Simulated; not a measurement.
**TiO2: In on a Ti site**

What does In on a Ti site do to the electrons of TiO2 (P1 host)? The defect is relaxed in a supercell and its densities are compared with the perfect crystal's.

Method: DFT PBE, scalar-relativistic, plane waves, PAW.

### 1 The starting structure

It takes space group P1 (No. 1, triclinic). Conventional cell: a = 2.968 Å, b = 4.708 Å, c = 7.241 Å, α = 88.08°, β = 78.18°, γ = 90.00°. Ti (site symmetry 1) is surrounded by 6 O at 1.95 to 1.98 Å. Ti (site symmetry 1) is surrounded by 6 O at 1.96 to 1.97 Å. Around O (site symmetry 1) lie 3 Ti at 1.96 Å. Around O (site symmetry 1) lie 3 Ti at 1.95 to 1.98 Å. O (site symmetry 1) is surrounded by 3 Ti at 1.97 Å. Only part of the 9 independent sites is listed.

Structure file:

```
Ti O
1.0
     8.90479    0.00000    0.00000
     0.00042    9.41521    0.00000
     1.48357    0.24235    7.08347
Ti O
18 36
Direct
  0.22057 0.26024 0.68450
  0.22057 0.76024 0.68450
  0.55390 0.26024 0.68450
  0.55390 0.76024 0.68450
  0.88724 0.26024 0.68450
  0.88724 0.76024 0.68450
  0.11488 0.24013 0.31696
  0.11488 0.74013 0.31696
  0.44821 0.24013 0.31696
  0.44821 0.74013 0.31696
  0.78155 0.24013 0.31696
  0.78155 0.74013 0.31696
  0.00112 0.00019 0.00070
  0.00112 0.50019 0.00070
  0.33446 0.00019 0.00070
  0.33446 0.50019 0.00070
  0.66779 0.00019 0.00070
  0.66779 0.50019 0.00070
  0.18934 0.40765 0.87283
  0.18934 0.90765 0.87283
  0.52268 0.40765 0.87283
  0.52268 0.90765 0.87283
  0.85601 0.40765 0.87283
  0.85601 0.90765 0.87283
  0.07647 0.35150 0.54951
  0.07647 0.85150 0.54951
  0.40980 0.35150 0.54951
  0.40980 0.85150 0.54951
  0.74314 0.35150 0.54951
  0.74314 0.85150 0.54951
  0.30217 0.34592 0.19517
  0.30217 0.84592 0.19517
  0.63550 0.34592 0.19517
  0.63550 0.84592 0.19517
  0.96883 0.34592 0.19517
  0.96883 0.84592 0.19517
  0.03374 0.15448 0.80624
  0.03374 0.65448 0.80624
  0.36708 0.15448 0.80624
  0.36708 0.65448 0.80624
  0.70041 0.15448 0.80624
  0.70041 0.65448 0.80624
  0.25931 0.14886 0.45188
  0.25931 0.64886 0.45188
  0.59264 0.14886 0.45188
  0.59264 0.64886 0.45188
  0.92597 0.14886 0.45188
  0.92597 0.64886 0.45188
  0.14668 0.09272 0.12854
  0.14668 0.59272 0.12854
  0.48001 0.09272 0.12854
  0.48001 0.59272 0.12854
  0.81335 0.09272 0.12854
  0.81335 0.59272 0.12854
```

The runs take a perfect supercell of 54 atoms; the defect goes to fractional position (0.221, 0.260, 0.684).

### 2 The perfect supercell

The input, input.yaml:

```yaml
crystal:
  lattice:
    - [8.904794, 0.0, 0.0]
    - [0.000416, 9.415214, 0.0]
    - [1.48357, 0.242353, 7.083465]
  atoms:
    - { symbol: Ti, position: [0.220569, 0.260237, 0.684496] }
    - { symbol: Ti, position: [0.220569, 0.760237, 0.684496] }
    - { symbol: Ti, position: [0.553903, 0.260237, 0.684496] }
    - { symbol: Ti, position: [0.553903, 0.760237, 0.684496] }
    - { symbol: Ti, position: [0.887236, 0.260237, 0.684496] }
    - { symbol: Ti, position: [0.887236, 0.760237, 0.684496] }
    - { symbol: Ti, position: [0.11488, 0.24013, 0.31696] }
    - { symbol: Ti, position: [0.11488, 0.74013, 0.31696] }
    - { symbol: Ti, position: [0.448213, 0.24013, 0.31696] }
    - { symbol: Ti, position: [0.448213, 0.74013, 0.31696] }
    - { symbol: Ti, position: [0.781547, 0.24013, 0.31696] }
    - { symbol: Ti, position: [0.781547, 0.74013, 0.31696] }
    - { symbol: Ti, position: [0.001124, 0.000194, 0.000703] }
    - { symbol: Ti, position: [0.001124, 0.500194, 0.000703] }
    - { symbol: Ti, position: [0.334457, 0.000194, 0.000703] }
    - { symbol: Ti, position: [0.334457, 0.500194, 0.000703] }
    - { symbol: Ti, position: [0.667791, 0.000194, 0.000703] }
    - { symbol: Ti, position: [0.667791, 0.500194, 0.000703] }
    - { symbol: O, position: [0.189342, 0.40765, 0.872827] }
    - { symbol: O, position: [0.189342, 0.90765, 0.872827] }
    - { symbol: O, position: [0.522675, 0.40765, 0.872827] }
    - { symbol: O, position: [0.522675, 0.90765, 0.872827] }
    - { symbol: O, position: [0.856009, 0.40765, 0.872827] }
    - { symbol: O, position: [0.856009, 0.90765, 0.872827] }
    - { symbol: O, position: [0.076469, 0.351504, 0.549515] }
    - { symbol: O, position: [0.076469, 0.851504, 0.549515] }
    - { symbol: O, position: [0.409802, 0.351504, 0.549515] }
    - { symbol: O, position: [0.409802, 0.851504, 0.549515] }
    - { symbol: O, position: [0.743136, 0.351504, 0.549515] }
    - { symbol: O, position: [0.743136, 0.851504, 0.549515] }
    - { symbol: O, position: [0.302166, 0.345918, 0.195172] }
    - { symbol: O, position: [0.302166, 0.845918, 0.195172] }
    - { symbol: O, position: [0.635499, 0.345918, 0.195172] }
    - { symbol: O, position: [0.635499, 0.845918, 0.195172] }
    - { symbol: O, position: [0.968832, 0.345918, 0.195172] }
    - { symbol: O, position: [0.968832, 0.845918, 0.195172] }
    - { symbol: O, position: [0.033745, 0.154477, 0.806243] }
    - { symbol: O, position: [0.033745, 0.654477, 0.806243] }
    - { symbol: O, position: [0.367079, 0.154477, 0.806243] }
    - { symbol: O, position: [0.367079, 0.654477, 0.806243] }
    - { symbol: O, position: [0.700412, 0.154477, 0.806243] }
    - { symbol: O, position: [0.700412, 0.654477, 0.806243] }
    - { symbol: O, position: [0.259309, 0.148864, 0.451878] }
    - { symbol: O, position: [0.259309, 0.648864, 0.451878] }
    - { symbol: O, position: [0.592642, 0.148864, 0.451878] }
    - { symbol: O, position: [0.592642, 0.648864, 0.451878] }
    - { symbol: O, position: [0.925975, 0.148864, 0.451878] }
    - { symbol: O, position: [0.925975, 0.648864, 0.451878] }
    - { symbol: O, position: [0.146679, 0.092719, 0.128539] }
    - { symbol: O, position: [0.146679, 0.592719, 0.128539] }
    - { symbol: O, position: [0.480013, 0.092719, 0.128539] }
    - { symbol: O, position: [0.480013, 0.592719, 0.128539] }
    - { symbol: O, position: [0.813346, 0.092719, 0.128539] }
    - { symbol: O, position: [0.813346, 0.592719, 0.128539] }
basis:
  ecutwfc: 420
  fft_grid_basis: typed
kpoints:
  mp_grid: { grid: [2, 1, 2] }
hamiltonian:
  xc: pbe
  pseudopotentials: { kind: paw }
scf:
  occupations: { method: gaussian, width: 0.05 }
output:
  forces: true
  stress: false
  eigenvalues: true
  bader: false
  write_density: true
  volumetric_format: npy
```

On the command line:

```sh
$ dft run input.yaml --threads 8 --pin off --max-ram 16384MiB --backend cpu --events-out ev --progress --plain --runs-dir out
```

Standard output (excerpt; [...] marks lines left out):

```text
Warning: the atoms were moved onto the symmetric positions of the space group found under crystal.symmetry.tolerance 1.0e-5 (fractional; no operation is sought that the atoms, as they stand in a round, miss by more than twice it, and no atom is moved by as much as it), and the run uses [...]
Warning: RAYON_NUM_THREADS=8 ignored (pool sized by the plan → 8); use --threads N
[...]
Pseudopotentials: kind: paw
Pseudopotential: Ti, paw, valence charge 12, recommended cutoff 420 eV (normal), Ti.paw
Pseudopotential: O, paw, valence charge 6, recommended cutoff 420 eV (normal), O.paw
Functional definition: PBE
[...]
Crystal: 54 atoms, lattice volume = 593.882 Å³
Basis set: ecut = 420 eV, 11597 PW (Γ), exchange–correlation on 120×128×100 points (8 copies of the dense FFT grid, shifted against one another)
[...]
k-points: 4
[...]
SCF iter   1: F=—  HF=-65494.429740 eV  |F-HF|=—  |Δ(HF+E_count)|=         —  Δρ=3.32e-3  dr2=4.99e-2  ethr=1.77e-3  ⟨swp⟩=5.0  Hψ=4088  notcnv=0
[...]
SCF iter  10: F=-65494.436196 eV  HF=-65494.436196 eV  |F-HF|=1.11e-8  |Δ(HF+E_count)|=   7.18e-8  Δρ=1.56e-6  dr2=1.61e-8  ethr=2.31e-11  ⟨swp⟩=8.2  Hψ=3527  notcnv=0
[...]
SCF converged after 10 iterations
Free energy (F): -65494.436196 eV
[...]
E sigma→0 (E₀):  -65494.436196 eV
Fermi energy:    9.054569 eV
[...]
--- Forces (eV/Å), atoms counted from 1 ---
  atom   1  Ti     0.00023898    -0.01200484    -0.09668821
  atom   2  Ti     0.00023898    -0.01200484    -0.09668821
  atom   3  Ti     0.00023898    -0.01200484    -0.09668821
  atom   4  Ti     0.00023898    -0.01200484    -0.09668821
  atom   5  Ti     0.00023898    -0.01200484    -0.09668821
  atom   6  Ti     0.00023898    -0.01200484    -0.09668821
  atom   7  Ti     0.00389186     0.01527235     0.09296517
  atom   8  Ti     0.00389186     0.01527235     0.09296517
[...]
--- Band table (eV) ---
[...]
```

It took 3.8 s on 8 threads of Intel Xeon Platinum 8488C (Sapphire Rapids), shared host; peak memory 3.1 GiB.

### 3 Relaxing the defect cell

Atoms within 3.2 Å of the site are nudged at random by about 0.03 Å, and the nearest get small starting moments, so that symmetry and spin can break.

input.yaml: that of step 2 with these lines changed.

```diff
@@ -6,11 +6,11 @@
   atoms:
-    - { symbol: Ti, position: [0.220569, 0.260237, 0.684496] }
+    - { symbol: In, position: [0.2215891706, 0.2621598578, 0.677579841], spin: 0.5 }
     - { symbol: Ti, position: [0.220569, 0.760237, 0.684496] }
-    - { symbol: Ti, position: [0.553903, 0.260237, 0.684496] }
+    - { symbol: Ti, position: [0.5502838061, 0.2673441202, 0.6911124985] }
     - { symbol: Ti, position: [0.553903, 0.760237, 0.684496] }
-    - { symbol: Ti, position: [0.887236, 0.260237, 0.684496] }
+    - { symbol: Ti, position: [0.886297935, 0.2594111385, 0.6899388164] }
     - { symbol: Ti, position: [0.887236, 0.760237, 0.684496] }
-    - { symbol: Ti, position: [0.11488, 0.24013, 0.31696] }
+    - { symbol: Ti, position: [0.1161102213, 0.2437931532, 0.3104405933] }
     - { symbol: Ti, position: [0.11488, 0.74013, 0.31696] }
-    - { symbol: Ti, position: [0.448213, 0.24013, 0.31696] }
+    - { symbol: Ti, position: [0.450870829, 0.2354936451, 0.3214662456] }
     - { symbol: Ti, position: [0.448213, 0.74013, 0.31696] }
@@ -24,3 +24,3 @@
     - { symbol: Ti, position: [0.667791, 0.500194, 0.000703] }
-    - { symbol: O, position: [0.189342, 0.40765, 0.872827] }
+    - { symbol: O, position: [0.1856134384, 0.4085834713, 0.8792725964], spin: 0.5 }
     - { symbol: O, position: [0.189342, 0.90765, 0.872827] }
@@ -30,5 +30,5 @@
     - { symbol: O, position: [0.856009, 0.90765, 0.872827] }
-    - { symbol: O, position: [0.076469, 0.351504, 0.549515] }
+    - { symbol: O, position: [0.0857200624, 0.3504577062, 0.5465440622], spin: 0.5 }
     - { symbol: O, position: [0.076469, 0.851504, 0.549515] }
-    - { symbol: O, position: [0.409802, 0.351504, 0.549515] }
+    - { symbol: O, position: [0.4081682907, 0.3543787168, 0.5504852825], spin: 0.5 }
     - { symbol: O, position: [0.409802, 0.851504, 0.549515] }
@@ -42,5 +42,5 @@
     - { symbol: O, position: [0.968832, 0.845918, 0.195172] }
-    - { symbol: O, position: [0.033745, 0.154477, 0.806243] }
+    - { symbol: O, position: [0.0350760589, 0.1523471473, 0.8052131257], spin: 0.5 }
     - { symbol: O, position: [0.033745, 0.654477, 0.806243] }
-    - { symbol: O, position: [0.367079, 0.154477, 0.806243] }
+    - { symbol: O, position: [0.3713273986, 0.1601232633, 0.8072914533], spin: 0.5 }
     - { symbol: O, position: [0.367079, 0.654477, 0.806243] }
@@ -48,3 +48,3 @@
     - { symbol: O, position: [0.700412, 0.654477, 0.806243] }
-    - { symbol: O, position: [0.259309, 0.148864, 0.451878] }
+    - { symbol: O, position: [0.2607936182, 0.1510834969, 0.4487909317], spin: 0.5 }
     - { symbol: O, position: [0.259309, 0.648864, 0.451878] }
@@ -60,2 +60,4 @@
     - { symbol: O, position: [0.813346, 0.592719, 0.128539] }
+magnetization:
+  spin_polarized: true
 basis:
@@ -73,5 +75,10 @@
   stress: false
-  eigenvalues: true
+  eigenvalues: false
   bader: false
-  write_density: true
+  write_density: false
   volumetric_format: npy
+  populations: true
+relax:
+  adjacent_minimum: "off"
+  max_steps: 30
+  f_tol: 0.05
```

On the command line:

```sh
$ dft run input.yaml --threads 8 --pin off --max-ram 16384MiB --backend cpu --events-out ev --progress --plain --runs-dir out
```

Standard output:

```text
settings of this run that can trade accuracy for cost: output.eigenvalues: false. Do not mix this run's numbers with those of runs without the same settings; the input reference describes each key
Warning: RAYON_NUM_THREADS=8 ignored (pool sized by the plan → 8); use --threads N
Engine: dft, x86_64-unknown-linux-gnu
[... 1 set-up line as earlier in the session ...]
Pseudopotential: In, paw, valence charge 13, recommended cutoff 420 eV (normal), In.paw
[... 3 set-up lines as earlier in the session ...]
  parameter kappa = 0.804
  parameter beta = 0.06672455060314922
  exchange = pbe_x(kappa = kappa, mu = beta*pi^2/3)
  correlation = pbe_c(beta = beta)
Crystal: 54 atoms, lattice volume = 593.882 Å³
Basis set: ecut = 420 eV, 11597 PW (Γ), exchange–correlation on 120×128×100 points (8 copies of the dense FFT grid, shifted against one another)
Bands: 273, of which v1, the nominal top of the filled ones, is band 217 counted from 1 (216 counted from 0)
Symmetry: 1 space group operations
Space group: P1 (ITA 1), of the structure as read, at distance tolerance 8.4e-5 Å
Magnetic group: BNS 1.1 (UNI 1), of the structure as read, at distance tolerance 8.4e-5 Å
k-points: 4
Non-local potential: In, projectors of the file, l = 0: 2, l = 1: 2, l = 2: 2, l = 3: 2
Non-local potential: Ti, projectors of the file, l = 0: 3, l = 1: 2, l = 2: 3, l = 3: 1
Non-local potential: O, projectors of the file, l = 0: 2, l = 1: 2, l = 2: 1
PAW form: soft (Blöchl's): semilocal exchange-correlation on the pseudo side does not see the compensation charge
PAW one-centre angular grid: In, 590 points (default); XC on 64 Gauss nodes
PAW one-centre angular grid: Ti, 590 points (default); XC on 64 Gauss nodes
PAW one-centre angular grid: O, 110 points (default); XC on 64 Gauss nodes
Initial density: superposition of atomic densities (chi_scale 0.1, normalization cell, long waves kept (reshape's long-wave potential 0.07 eV rms))
Starting moments: Σ|m| = 3.5 μB on 7 of 54 sites
Initial wavefunctions: pseudopotential atomic-orbital guess
Functional: x = pbe(κ = 0.804, μ = 0.2195149727645171), c = pbe(β = 0.06672455060314922)
SCF iter   1: F=—  HF=-68577.286393 eV  |F-HF|=—  |Δ(HF+E_count)|=         —  Δρ=3.44e-2 (↑3.44e-2 ↓3.34e-2)  dr2=3.43e1  dr2_m=3.77e-1  M=1.000 μB ∫|m|=2.151 μB  β_m=0.30  ethr=3.10e-3  ⟨swp⟩=5.0  Hψ=8240  notcnv=0
Mixer restart at iter 1: flushing history
preconditioner: auto → Kerker (q_TF=auto, 2.588 Å⁻¹)  [metal: Δε(μ)=0.010 eV  Ē_g=9.785 eV  σ=0.050 eV  W_gap=0.11  n_scr=172 (ndim 8)  ℏωp=26.3 eV  f_vac=0.002  D(μ)=8.47/eV (n_scr^D=42)]
spin=Collinear: Kerker preconditioning applied to the charge; magnetization (m = ρ↑ − ρ↓) channel mixes plain (no charge-response kernel on spin).
SCF iter   2: F=—  HF=-68575.652125 eV  |F-HF|=—  |Δ(HF+E_count)|=    1.63e0  Δρ=2.35e-2 (↑2.25e-2 ↓2.35e-2)  dr2=1.59e1  dr2_m=2.43e-1  M=1.000 μB ∫|m|=1.821 μB  β_m=0.53  ethr=3.10e-3  ⟨swp⟩=2.0  Hψ=2582  notcnv=0  defer=378
SCF iter   3: F=—  HF=-68582.317569 eV  |F-HF|=—  |Δ(HF+E_count)|=    6.67e0  Δρ=1.23e-2 (↑1.04e-2 ↓1.23e-2)  dr2=3.90e0  dr2_m=5.67e-2  M=1.000 μB ∫|m|=1.381 μB  β_m=0.67  ethr=3.10e-3  ⟨swp⟩=2.0  Hψ=3222  notcnv=0  defer=378
SCF iter   4: F=—  HF=-68583.327650 eV  |F-HF|=—  |Δ(HF+E_count)|=    1.01e0  Δρ=7.90e-3 (↑7.33e-3 ↓7.90e-3)  dr2=1.66e0  dr2_m=3.45e-2  M=0.824 μB ∫|m|=1.079 μB  β_m=0.66  ethr=9.00e-4  ⟨swp⟩=2.0  Hψ=3598  notcnv=0  defer=390
SCF iter   5: F=—  HF=-68583.241184 eV  |F-HF|=—  |Δ(HF+E_count)|=   8.65e-2  Δρ=3.45e-3 (↑3.45e-3 ↓3.22e-3)  dr2=4.56e-1  dr2_m=1.88e-3  M=0.959 μB ∫|m|=1.143 μB  β_m=0.77  ethr=3.83e-4  ⟨swp⟩=2.0  Hψ=2829  notcnv=0  defer=399
SCF iter   6: F=—  HF=-68583.296402 eV  |F-HF|=—  |Δ(HF+E_count)|=   5.52e-2  Δρ=2.38e-3 (↑1.94e-3 ↓2.38e-3)  dr2=1.72e-1  dr2_m=2.56e-3  M=0.995 μB ∫|m|=1.166 μB  β_m=0.75  ethr=1.05e-4  ⟨swp⟩=2.0  Hψ=3176  notcnv=0  defer=399
[... 130 lines left out ...]
    - { symbol: O, position: [0.4223365347821459, 0.3562495748590574, 0.535945912570468] }
    - { symbol: O, position: [0.41034212203276327, 0.8534208024588806, 0.5506364033114979] }
    - { symbol: O, position: [0.744473385891988, 0.35659876364024057, 0.5430023305933597] }
    - { symbol: O, position: [0.7431429884194974, 0.8527803704975115, 0.5510328210832991] }
    - { symbol: O, position: [0.3045970658363449, 0.34617580612840976, 0.19340044714220195] }
    - { symbol: O, position: [0.30179944633241346, 0.8481054044399894, 0.19847109207517263] }
    - { symbol: O, position: [0.6380688670956481, 0.34229389933856436, 0.18894026910607564] }
    - { symbol: O, position: [0.6354963999617748, 0.8471268672149501, 0.19726056775123718] }
    - { symbol: O, position: [0.9658942959602489, 0.3441051456574399, 0.19188784719241198] }
    - { symbol: O, position: [0.9687872552352952, 0.8477297785384289, 0.19751084885788547] }
    - { symbol: O, position: [0.00912030809216996, 0.14642047136206496, 0.8088998855871892] }
    - { symbol: O, position: [0.03364774221317335, 0.6552557148449973, 0.8100577831280308] }
    - { symbol: O, position: [0.3900283283137727, 0.14782456722833004, 0.8112284758941194] }
    - { symbol: O, position: [0.36685000795215594, 0.6559143724195603, 0.8096187227912114] }
    - { symbol: O, position: [0.7017125217990146, 0.15636196044890446, 0.8022809482096673] }
    - { symbol: O, position: [0.7000554858910731, 0.6516068546486201, 0.8062299201606733] }
    - { symbol: O, position: [0.26120030442671077, 0.1410954282503472, 0.4340566329698608] }
    - { symbol: O, position: [0.2590837277719039, 0.6492151418878864, 0.4558973215116757] }
    - { symbol: O, position: [0.5951535086374364, 0.14573399719839425, 0.45052981657246627] }
    - { symbol: O, position: [0.5925076434736407, 0.6492568169407265, 0.4543867657431538] }
    - { symbol: O, position: [0.9259775832287163, 0.14525944376129846, 0.4478314104721046] }
    - { symbol: O, position: [0.9258011710375412, 0.6486516570057833, 0.4546921004362489] }
    - { symbol: O, position: [0.14668498183800072, 0.09614063954026009, 0.1159915174634951] }
    - { symbol: O, position: [0.1451295349290319, 0.596238593861772, 0.13806449127789536] }
    - { symbol: O, position: [0.48450849998692763, 0.0889491300433954, 0.12888117142364433] }
    - { symbol: O, position: [0.4814225769604076, 0.5946534652103708, 0.1349393365959862] }
    - { symbol: O, position: [0.8116062965000169, 0.0873335831508246, 0.12896288916765214] }
    - { symbol: O, position: [0.8101634422770172, 0.5947641284369521, 0.13472336663151074] }
--- Löwdin populations: 54 sites ---
  site symbol       q [e]    m [muB]
     0     In     11.8988     0.0000
     1     Ti     10.6571     0.0000
     2     Ti     10.6493     0.0000
     3     Ti     10.6546     0.0000
     4     Ti     10.6495     0.0000
     5     Ti     10.6571     0.0000
     6     Ti     10.6328     0.0000
     7     Ti     10.6567     0.0000
     8     Ti     10.6375     0.0000
     9     Ti     10.6519     0.0000
    10     Ti     10.6668     0.0000
    11     Ti     10.6537     0.0000
    12     Ti     10.6275     0.0000
    13     Ti     10.6249     0.0000
    14     Ti     10.6243     0.0000
    15     Ti     10.6235     0.0000
    16     Ti     10.6322     0.0000
    17     Ti     10.6322     0.0000
    18      O      6.6361    -0.0000
    19      O      6.6442    -0.0000
    20      O      6.6432    -0.0000
    21      O      6.6300    -0.0000
    22      O      6.6417    -0.0000
    23      O      6.6324    -0.0000
    24      O      6.6080    -0.0000
    25      O      6.6015    -0.0000
    26      O      6.6093    -0.0000
    27      O      6.5999    -0.0000
    28      O      6.5914    -0.0000
    29      O      6.6048    -0.0000
    30      O      6.6487    -0.0000
    31      O      6.6614    -0.0000
    32      O      6.6468    -0.0000
    33      O      6.6409    -0.0000
    34      O      6.6493    -0.0000
    35      O      6.6602    -0.0000
    36      O      6.6502    -0.0000
    37      O      6.6547    -0.0000
    38      O      6.6511    -0.0000
    39      O      6.6529    -0.0000
    40      O      6.6374    -0.0000
    41      O      6.6495    -0.0000
    42      O      6.6117    -0.0000
    43      O      6.5986    -0.0000
    44      O      6.5964    -0.0000
    45      O      6.6006    -0.0000
    46      O      6.5952    -0.0000
    47      O      6.6045    -0.0000
    48      O      6.6525    -0.0000
    49      O      6.6383    -0.0000
    50      O      6.6280    -0.0000
    51      O      6.6421    -0.0000
    52      O      6.6242    -0.0000
    53      O      6.6422    -0.0000
  spilling = 0.003440 (of n_electrons = 433.000000)
settings of this run that can trade accuracy for cost: output.eigenvalues: false. Do not mix this run's numbers with those of runs without the same settings; the input reference describes each key
```

Wall time 1.9 min (8 threads of Intel Xeon Platinum 8488C (Sapphire Rapids), shared host); peak memory 5.2 GiB.

```
step  energy from step 1 (eV)  largest force component (eV/Å)
   1                    0.000                           4.946
   2                   -1.661                           1.833
   3                   -1.832                           1.237
   4                   -1.254                           1.813
   5                   -2.125                           0.443
   6                   -2.190                           0.263
   7                   -2.213                           0.109
   8                   -2.220                           0.058
   9                   -2.224                           0.034
```

(Part 1 of 3 ends here.)
